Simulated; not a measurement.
# BGeNH (sextet): correlated methods under varied settings

What do other methods and options give for BGeNH (sextet) at this geometry, and how long do they take?

Program: an electronic-structure code, Gaussian basis. Level of theory: the settings change from run to run. These are calculated values, not measurements.

27 further runs of the same task are left out: 14 that didn't finish, 13 set aside as unsound or not needed. Runs told in other sessions of the task aren't counted.

### 1 The system

The geometry is a PBE0/def2-TZVP stationary point (not a proven minimum) of the parent state, kept for this charge and spin. No spin-orbit coupling is included. The filled d shell of Ge may be among the frozen orbitals whatever the setting's name suggests.

4 atoms, charge 0, spin multiplicity 6.

Atoms are counted from 1 here; the program's logs count them from 0.

Bond lengths: Ge1–B2 1.973 Å, B2–N3 1.239 Å, N3–H4 0.992 Å. Angles: Ge1–B2–N3 180.0°, B2–N3–H4 180.0°.

### 2 MP2 on ROHF/STO-3G

File in.yaml:

```yaml
crystal:
  periodic: [false, false, false]
  atoms:
    - {symbol: Ge, position_ang: [0.000000, 0.000000, -2.347399]}
    - {symbol: B, position_ang: [0.000000, 0.000000, -0.374442]}
    - {symbol: N, position_ang: [0.000000, 0.000000, 0.865005]}
    - {symbol: H, position_ang: [0.000000, 0.000000, 1.856836]}
basis:
  gaussian: {orbitals: STO-3G, fitting: {mean_field: def2-universal-jkfit}}
magnetization: {spin_polarized: false, initial_magnetization: 5}
correlation: {method: mp2, electrons: outside_noble_gas}
output: {forces: true}
```

Command:

```sh
$ dft run in.yaml --threads 1 --pin off --events-out ev --progress --plain --max-ram 2393MiB
```

Standard output:

```text
Functional definition: HF
  name "HF"
  cite "Fock, Z. Phys. 61, 126 (1930) doi:10.1007/BF01340294"
  parent pbe
  exchange = exact_x
  correlation = 0
436 factors; integrals over basis functions are off by at most 1.6e-2 eV
mean field evaluation 1: about -57961.2245 eV, gradient 1.0e1 eV
mean field evaluation 2: about -57962.0392 eV, gradient 3.1e0 eV
mean field evaluation 4: about -57962.1557 eV, gradient 4.8e-1 eV
mean field evaluation 8: about -57962.2850 eV, gradient 7.7e-1 eV
mean field evaluation 16: about -57961.2245 eV, gradient 1.0e1 eV
mean field evaluation 32: about -57962.1267 eV, gradient 9.0e0 eV
mean field evaluation 64: about -57962.1656 eV, gradient 7.1e-3 eV
mean field -57962.86964274 eV, -2130.0961707264 hartree, gradient 2.0e-6 eV, S^2 8.750000; 9 other end points of the search recorded, 0 dependent functions left out
mean field evaluation 96: about -57962.2850 eV, gradient 9.5e-1 eV
16 core orbitals not correlated, not the lowest: weight in the atoms' cores, before any rotation towards them, 0.923 or more for the frozen orbitals, at most 0.074 for the correlated occupied ones
reference -57962.86964274 eV, -2130.0961707264 hartree; 9, 4 occupied and 4, 9 virtual orbitals, 436 factors
second order -1.54724260 eV of doubles, -0.06032135 eV of singles
the calculation of the forces begins
Total energy: -57964.47720669 eV, -2130.1552476121 hartree
Atom 0 at     0.000000     0.000000    -2.347399 Å, force     0.000000    -0.000000     0.802210 eV/Å
Atom 1 at     0.000000     0.000000    -0.374442 Å, force    -0.000000     0.000000   -15.531533 eV/Å
Atom 2 at     0.000000     0.000000     0.865005 Å, force     0.000000     0.000000    12.484903 eV/Å
Atom 3 at     0.000000     0.000000     1.856836 Å, force    -0.000000    -0.000000     2.244421 eV/Å
Dipole moment:     0.000000    -0.000000     0.231252 e Å
```

Run time: 2.3 s. Hardware: 1 thread of Arm Neoverse V1, shared host.

### 3 BCCD(T) on ROHF/cc-pVDZ

Edit in.yaml of step 2 so:

```diff
@@ -8,5 +8,5 @@
 basis:
-  gaussian: {orbitals: STO-3G, fitting: {mean_field: def2-universal-jkfit}}
+  gaussian: {orbitals: cc-pVDZ}
 magnetization: {spin_polarized: false, initial_magnetization: 5}
-correlation: {method: mp2, electrons: outside_noble_gas}
-output: {forces: true}
+correlation: {method: bccd_t, electrons: outside_noble_gas}
+scf: {lower_state_search: off}
```

Same command.

Standard output (excerpt; [...] marks lines left out):

```text
Functional definition: HF
  name "HF"
  cite "Fock, Z. Phys. 61, 126 (1930) doi:10.1007/BF01340294"
  parent pbe
[...]
642 factors; integrals over basis functions are off by at most 1.2e-3 eV
[...]
mean field -58634.53342416 eV, -2154.7793594238 hartree, gradient 2.4e-6 eV, S^2 8.750000; 0 other end points of the search recorded, 0 dependent functions left out
16 core orbitals not correlated: weight in the atoms' cores, before any rotation towards them, 1.000 or more for the frozen orbitals, at most 0.000 for the correlated occupied ones
reference -58634.53342416 eV, -2154.7793594238 hartree; 9, 4 occupied and 35, 40 virtual orbitals, 642 factors
second order -6.09792017 eV of doubles, -0.14554622 eV of singles
cycle   1  -6.89245331 eV  change   -6.5e-1 eV  update   7.0e-2
[...]
cycle  13  -7.19986857 eV  change   -4.9e-6 eV  update   1.5e-5
perturbative correction -0.24088916 eV, -0.0088525134 hartree
Total energy: -58641.97418190 eV, -2155.0528022270 hartree
Checks for a lower state left out: stability, starts, cluster_reference, orbital_swaps, neighbouring_geometries, increment
```

Run time: 2.7 s. Hardware: 1 thread of Arm Neoverse V1, shared host.

From the report: correlation -7.4408 eV; largest double amplitude 0.11.

### 4 CASSCF(5,7)/STO-3G

Edit in.yaml of step 3 so:

```diff
@@ -8,5 +8,6 @@
 basis:
-  gaussian: {orbitals: cc-pVDZ}
+  gaussian: {orbitals: STO-3G}
 magnetization: {spin_polarized: false, initial_magnetization: 5}
-correlation: {method: bccd_t, electrons: outside_noble_gas}
+correlation: {active_space: {window: {electrons: 5, orbitals: 7}}}
 scf: {lower_state_search: off}
+output: {forces: true}
```

The command is unchanged.

Standard output (excerpt; [...] marks lines left out):

```text
Functional definition: HF
  name "HF"
  cite "Fock, Z. Phys. 61, 126 (1930) doi:10.1007/BF01340294"
  parent pbe
[...]
316 factors; integrals over basis functions are off by at most 7.2e-5 eV
[...]
mean field -57962.84975213 eV, -2130.0954397601 hartree, gradient 1.2e-6 eV, S^2 8.750000; 0 other end points of the search recorded, 0 dependent functions left out
reference -57962.84975213 eV, -2130.0954397601 hartree; 25, 20 occupied and 4, 9 virtual orbitals, 316 factors
state -57962.87688646 eV, -2130.0964369283 hartree
[...]
Total energy: -57962.87688646 eV, -2130.0964369283 hartree
Atom 0 at     0.000000     0.000000    -2.347399 Å, force    -0.000000    -0.000000     1.008035 eV/Å
Atom 1 at     0.000000     0.000000    -0.374442 Å, force     0.000000     0.000000   -15.330501 eV/Å
Atom 2 at     0.000000     0.000000     0.865005 Å, force    -0.000000    -0.000000    12.998085 eV/Å
Atom 3 at     0.000000     0.000000     1.856836 Å, force    -0.000000    -0.000000     1.324382 eV/Å
Dipole moment:    -0.000000    -0.000000     0.158563 e Å
Checks for a lower state left out: stability, starts, cluster_reference, orbital_swaps, neighbouring_geometries, increment
```

Wall time 0.42 s (1 thread of Arm Neoverse V1, shared host).

From the report: 21 determinants; active occupations 1.00, 1.00, 1.00, 1.00, 1.00, 0.00, 0.00.

### 5 NEVPT2(7,8)/STO-3G

Edit in.yaml of step 4 so:

```diff
@@ -8,6 +8,5 @@
 basis:
-  gaussian: {orbitals: STO-3G}
+  gaussian: {orbitals: STO-3G, fitting: {mean_field: def2-universal-jkfit}}
 magnetization: {spin_polarized: false, initial_magnetization: 5}
-correlation: {active_space: {window: {electrons: 5, orbitals: 7}}}
-scf: {lower_state_search: off}
+correlation: {method: sc_nevpt2, electrons: all, active_space: {window: {electrons: 7, orbitals: 8}, states: [{multiplicity: 6, weights: [1, 0.5, 1, 0.5]}, {multiplicity: 8, weights: [1]}], root: 2}}
 output: {forces: true}
```

Same command.

Standard output (excerpt; [...] marks lines left out):

```text
Functional definition: HF
  name "HF"
  cite "Fock, Z. Phys. 61, 126 (1930) doi:10.1007/BF01340294"
  parent pbe
[...]
436 factors; integrals over basis functions are off by at most 1.6e-2 eV
[...]
mean field -57962.86964282 eV, -2130.0961707295 hartree, gradient 2.2e-6 eV, S^2 8.750000; 9 other end points of the search recorded, 0 dependent functions left out
reference -57962.86964282 eV, -2130.0961707295 hartree; 25, 20 occupied and 4, 9 virtual orbitals, 436 factors
state -57963.61155911 eV, -2130.1234356502 hartree
state -57962.68915094 eV, -2130.0895377754 hartree
state -57962.68915094 eV, -2130.0895377754 hartree
state -57961.90465544 eV, -2130.0607080974 hartree
state -57963.61155911 eV, -2130.1234356502 hartree; corrected -57965.23475988 eV, -2130.1830871783 hartree
state -57962.68915094 eV, -2130.0895377754 hartree; corrected -57964.11683096 eV, -2130.1420040484 hartree
state -57962.68915094 eV, -2130.0895377754 hartree; corrected -57964.11683096 eV, -2130.1420040484 hartree
state -57961.90465544 eV, -2130.0607080974 hartree; corrected -57963.42793687 eV, -2130.1166876573 hartree
state -57954.28348457 eV, -2129.7806352337 hartree
state -57954.28348457 eV, -2129.7806352337 hartree; corrected -57955.83020904 eV, -2129.8374763094 hartree
an earlier search ended where averaged states of different weights were degenerate, so these states were given the mean of their weights and the orbitals were optimised with it
[...]
Total energy: -57964.11683096 eV, -2130.1420040484 hartree
Atom 0 at     0.000000     0.000000    -2.347399 Å, force     0.000000    -0.000000     1.063055 eV/Å
Atom 1 at     0.000000     0.000000    -0.374442 Å, force    -0.000000     0.000000   -16.271962 eV/Å
Atom 2 at     0.000000     0.000000     0.865005 Å, force     0.000000    -0.000000    13.032785 eV/Å
Atom 3 at     0.000000     0.000000     1.856836 Å, force    -0.000000     0.000000     2.176122 eV/Å
Dipole moment:     0.000000     0.000000     0.197200 e Å
```

Run time: 3.6 s. Hardware: 1 thread of Arm Neoverse V1, shared host.

From the report: 50 determinants; active occupations (of the averaged states) 1.37, 1.37, 1.00, 1.00, 1.00, 0.63, 0.63, 0.00.

### 6 HF (ROHF)/cc-pVDZ

File in.yaml:

```yaml
crystal:
  periodic: [false, false, false]
  atoms:
    - {symbol: Ge, position_ang: [0.000000, 0.000000, -2.347399]}
    - {symbol: B, position_ang: [0.000000, 0.000000, -0.374442]}
    - {symbol: N, position_ang: [0.000000, 0.000000, 0.865005]}
    - {symbol: H, position_ang: [0.000000, 0.000000, 1.856836]}
basis:
  gaussian: {orbitals: cc-pVDZ}
magnetization: {spin_polarized: false, initial_magnetization: 5}
hamiltonian: {xc: hf}
output: {forces: true, orbitals: {seedname: orbitals}}
```

Same command.

Standard output (excerpt; [...] marks lines left out):

```text
Functional definition: HF
  name "HF"
  cite "Fock, Z. Phys. 61, 126 (1930) doi:10.1007/BF01340294"
  parent pbe
[...]
642 factors; integrals over basis functions are off by at most 1.2e-3 eV
[...]
mean field -58634.53342416 eV, -2154.7793594238 hartree, gradient 1.4e-5 eV, S^2 8.750000; 6 other end points of the search recorded, 0 dependent functions left out
[...]
reference -58634.53342416 eV, -2154.7793594238 hartree; 25, 20 occupied and 35, 40 virtual orbitals, 642 factors
Total energy: -58634.53342416 eV, -2154.7793594238 hartree
Atom 0 at     0.000000     0.000000    -2.347399 Å, force    -0.000000    -0.000000    -1.233145 eV/Å
Atom 1 at     0.000000     0.000000    -0.374442 Å, force     0.000000     0.000000   -10.817471 eV/Å
Atom 2 at     0.000000     0.000000     0.865005 Å, force     0.000000     0.000000    12.329682 eV/Å
Atom 3 at     0.000000     0.000000     1.856836 Å, force     0.000000    -0.000000    -0.279066 eV/Å
Dipole moment:    -0.000000     0.000000     0.616477 e Å
```

It took 4.4 s on 1 thread of Arm Neoverse V1, shared host.

### 7 BCCD/cc-pVDZ

Edit in.yaml of step 6 so:

```diff
@@ -10,3 +10,4 @@
 magnetization: {spin_polarized: false, initial_magnetization: 5}
-hamiltonian: {xc: hf}
-output: {forces: true, orbitals: {seedname: orbitals}}
+hamiltonian: {xc: {name: PBE0}}
+correlation: {method: bccd, electrons: outside_noble_gas}
+scf: {lower_state_search: light}
```

Same command.

Standard output (excerpt; [...] marks lines left out):

```text
Functional definition: PBE0
  name "PBE0"
  cite "Adamo & Barone, J. Chem. Phys. 110, 6158 (1999) doi:10.1063/1.478522"
  cite "Perdew, Burke & Ernzerhof, Phys. Rev. Lett. 77, 3865 (1996) doi:10.1103/PhysRevLett.77.3865"
  parent pbe
[...]
642 factors; integrals over basis functions are off by at most 1.2e-3 eV
[...]
mean field -58680.43723660 eV, -2156.4662934162 hartree, gradient 3.7e-6 eV, S^2 8.750000; 2 other end points of the search recorded, 0 dependent functions left out
[...]
16 core orbitals not correlated: weight in the atoms' cores, before any rotation towards them, 0.999 or more for the frozen orbitals, at most 0.000 for the correlated occupied ones
reference -58634.10124594 eV, -2154.7634771670 hartree; 9, 4 occupied and 35, 40 virtual orbitals, 642 factors
second order -6.38032166 eV of doubles, -0.31982046 eV of singles
cycle   1  -7.20776189 eV  change   -5.1e-1 eV  update   6.3e-2
[...]
cycle  13  -7.47492864 eV  change   -5.4e-6 eV  update   9.9e-6
Total energy: -58641.57617458 eV, -2155.0381757277 hartree
```

Run time: 8.5 s. Hardware: 1 thread of Arm Neoverse V1, shared host.

From the report: correlation -7.4749 eV; largest double amplitude 0.11.

### 8 MP2 on ROHF/6-31G

Edit in.yaml of step 7 so:

```diff
@@ -8,6 +8,4 @@
 basis:
-  gaussian: {orbitals: cc-pVDZ}
+  gaussian: {orbitals: 6-31G}
 magnetization: {spin_polarized: false, initial_magnetization: 5}
-hamiltonian: {xc: {name: PBE0}}
-correlation: {method: bccd, electrons: outside_noble_gas}
-scf: {lower_state_search: light}
+correlation: {method: mp2, electrons: outside_noble_gas}
```

Launched as before.

Standard output (excerpt; [...] marks lines left out):

```text
Functional definition: HF
  name "HF"
  cite "Fock, Z. Phys. 61, 126 (1930) doi:10.1007/BF01340294"
  parent pbe
[...]
540 factors; integrals over basis functions are off by at most 3.1e-4 eV
[...]
mean field -58625.41518379 eV, -2154.4442702706 hartree, gradient 2.7e-6 eV, S^2 8.750000; 9 other end points of the search recorded, 0 dependent functions left out
[...]
16 core orbitals not correlated: weight in the atoms' cores, before any rotation towards them, 0.998 or more for the frozen orbitals, at most 0.000 for the correlated occupied ones
reference -58625.41518379 eV, -2154.4442702706 hartree; 9, 4 occupied and 24, 29 virtual orbitals, 540 factors
second order -3.44944404 eV of doubles, -0.07624505 eV of singles
Total energy: -58628.94087288 eV, -2154.5738369549 hartree
```

Run time: 5.5 s. Hardware: 1 thread of Arm Neoverse V1, shared host.

### 9 NEVPT2(5,7)/6-31G

Edit in.yaml of step 8 so:

```diff
@@ -10,2 +10,3 @@
 magnetization: {spin_polarized: false, initial_magnetization: 5}
-correlation: {method: mp2, electrons: outside_noble_gas}
+correlation: {method: sc_nevpt2, electrons: outside_noble_gas, active_space: {window: {electrons: 5, orbitals: 7}}}
+output: {forces: true}
```

The command is unchanged.

Standard output (excerpt; [...] marks lines left out):

```text
Functional definition: HF
  name "HF"
  cite "Fock, Z. Phys. 61, 126 (1930) doi:10.1007/BF01340294"
  parent pbe
[...]
540 factors; integrals over basis functions are off by at most 3.1e-4 eV
[...]
mean field -58625.41518379 eV, -2154.4442702706 hartree, gradient 2.7e-6 eV, S^2 8.750000; 9 other end points of the search recorded, 0 dependent functions left out
reference -58625.41518379 eV, -2154.4442702706 hartree; 25, 20 occupied and 24, 29 virtual orbitals, 540 factors
state -58625.46759002 eV, -2154.4461961642 hartree
state -58625.46759002 eV, -2154.4461961642 hartree; corrected -58628.94349893 eV, -2154.5739334605 hartree
[...]
Total energy: -58628.94349893 eV, -2154.5739334605 hartree
Atom 0 at     0.000000     0.000000    -2.347399 Å, force    -0.000000    -0.000000    -1.547616 eV/Å
Atom 1 at     0.000000     0.000000    -0.374442 Å, force     0.000000     0.000000   -11.540135 eV/Å
Atom 2 at     0.000000     0.000000     0.865005 Å, force    -0.000000    -0.000000    12.722471 eV/Å
Atom 3 at     0.000000     0.000000     1.856836 Å, force    -0.000000    -0.000000     0.365280 eV/Å
Dipole moment:    -0.000000    -0.000000     0.531870 e Å
```

Wall time 7.5 s (1 thread of Arm Neoverse V1, shared host).

From the report: 4 determinants; active occupations 1.00, 1.00, 1.00, 1.00, 1.00, 0.00, 0.00.

### 10 MRCISD+Q(5,7)/STO-3G

Edit in.yaml of step 9 so:

```diff
@@ -8,5 +8,4 @@
 basis:
-  gaussian: {orbitals: 6-31G}
+  gaussian: {orbitals: STO-3G}
 magnetization: {spin_polarized: false, initial_magnetization: 5}
-correlation: {method: sc_nevpt2, electrons: outside_noble_gas, active_space: {window: {electrons: 5, orbitals: 7}}}
-output: {forces: true}
+correlation: {method: fic_mrcisd_q, electrons: all, active_space: {window: {electrons: 5, orbitals: 7}}}
```

Same command.

Standard output (excerpt; [...] marks lines left out):

```text
Functional definition: HF
  name "HF"
  cite "Fock, Z. Phys. 61, 126 (1930) doi:10.1007/BF01340294"
  parent pbe
[...]
316 factors; integrals over basis functions are off by at most 7.2e-5 eV
[...]
mean field -57962.84975213 eV, -2130.0954397602 hartree, gradient 2.3e-6 eV, S^2 8.750000; 9 other end points of the search recorded, 0 dependent functions left out
reference -57962.84975213 eV, -2130.0954397602 hartree; 25, 20 occupied and 4, 9 virtual orbitals, 316 factors
state -57962.87688646 eV, -2130.0964369283 hartree
contracted CI cycle   1: correlation 0.00000000 eV, 0.0000000000 hartree, residual 1.07e1 eV
contracted CI cycle   2: correlation -2.18539471 eV, -0.0803117741 hartree, residual 2.58e0 eV
contracted CI cycle   3: correlation -2.36761380 eV, -0.0870082025 hartree, residual 1.11e0 eV
contracted CI cycle   4: correlation -2.41899752 eV, -0.0888965191 hartree, residual 9.91e-1 eV
contracted CI cycle   5: correlation -2.45045248 eV, -0.0900524675 hartree, residual 8.31e-1 eV
contracted CI cycle   6: correlation -2.46576660 eV, -0.0906152513 hartree, residual 4.15e-1 eV
contracted CI cycle   7: correlation -2.46905201 eV, -0.0907359876 hartree, residual 2.04e-1 eV
contracted CI cycle   8: correlation -2.46967010 eV, -0.0907587021 hartree, residual 8.42e-2 eV
contracted CI cycle   9: correlation -2.46976514 eV, -0.0907621947 hartree, residual 3.51e-2 eV
contracted CI cycle  10: correlation -2.46978479 eV, -0.0907629169 hartree, residual 1.57e-2 eV
contracted CI cycle  11: correlation -2.46978838 eV, -0.0907630487 hartree, residual 6.76e-3 eV
contracted CI cycle  12: correlation -2.46978913 eV, -0.0907630763 hartree, residual 3.22e-3 eV
state -57962.87688646 eV, -2130.0964369283 hartree; corrected -57965.75317125 eV, -2130.2021384449 hartree
Total energy: -57965.75317125 eV, -2130.2021384449 hartree
```

It took 2.8 s on 1 thread of Arm Neoverse V1, shared host.

From the report: 4 determinants; active occupations 1.00, 1.00, 1.00, 1.00, 1.00, 0.00, 0.00.

### 11 All runs side by side

```tsv
level	correlated	functions	energy (eV)	time
MP2 on ROHF/STO-3G	outside noble gas	29	-57964.4772	2.3 s
BCCD(T) on ROHF/cc-pVDZ	outside noble gas	60	-58641.9742	2.7 s
CASSCF(5,7)/STO-3G		29	-57962.8769	0.42 s
NEVPT2(7,8)/STO-3G (excited root 2 of an average)	all	29	-57964.1168	3.6 s
HF (ROHF)/cc-pVDZ		60	-58634.5334	4.4 s
BCCD/cc-pVDZ (on PBE0 orbitals)	outside noble gas	60	-58641.5762	8.5 s
MP2 on ROHF/6-31G	outside noble gas	49	-58628.9409	5.5 s
NEVPT2(5,7)/6-31G	outside noble gas	49	-58628.9435	7.5 s
MRCISD+Q(5,7)/STO-3G	all	29	-57965.7532	2.8 s
```

### 12 Results

| quantity | value |
| --- | --- |
| runs | 9 |
| quickest | CASSCF(5,7)/STO-3G, 0.42 s |
| slowest | BCCD/cc-pVDZ (on PBE0 orbitals), 8.5 s |

**Reading.** Total energies in different bases, with other cores or another treatment of relativity can't be set against each other. «valence» and «outside noble gas» are the program's key words; the logs give how many orbitals each freezes, and for Ga to Kr the 3d shell needn't follow the word's plain sense. BCCD/cc-pVDZ (on PBE0 orbitals) took 20 times as long as CASSCF(5,7)/STO-3G; the jobs differ in more than the method.
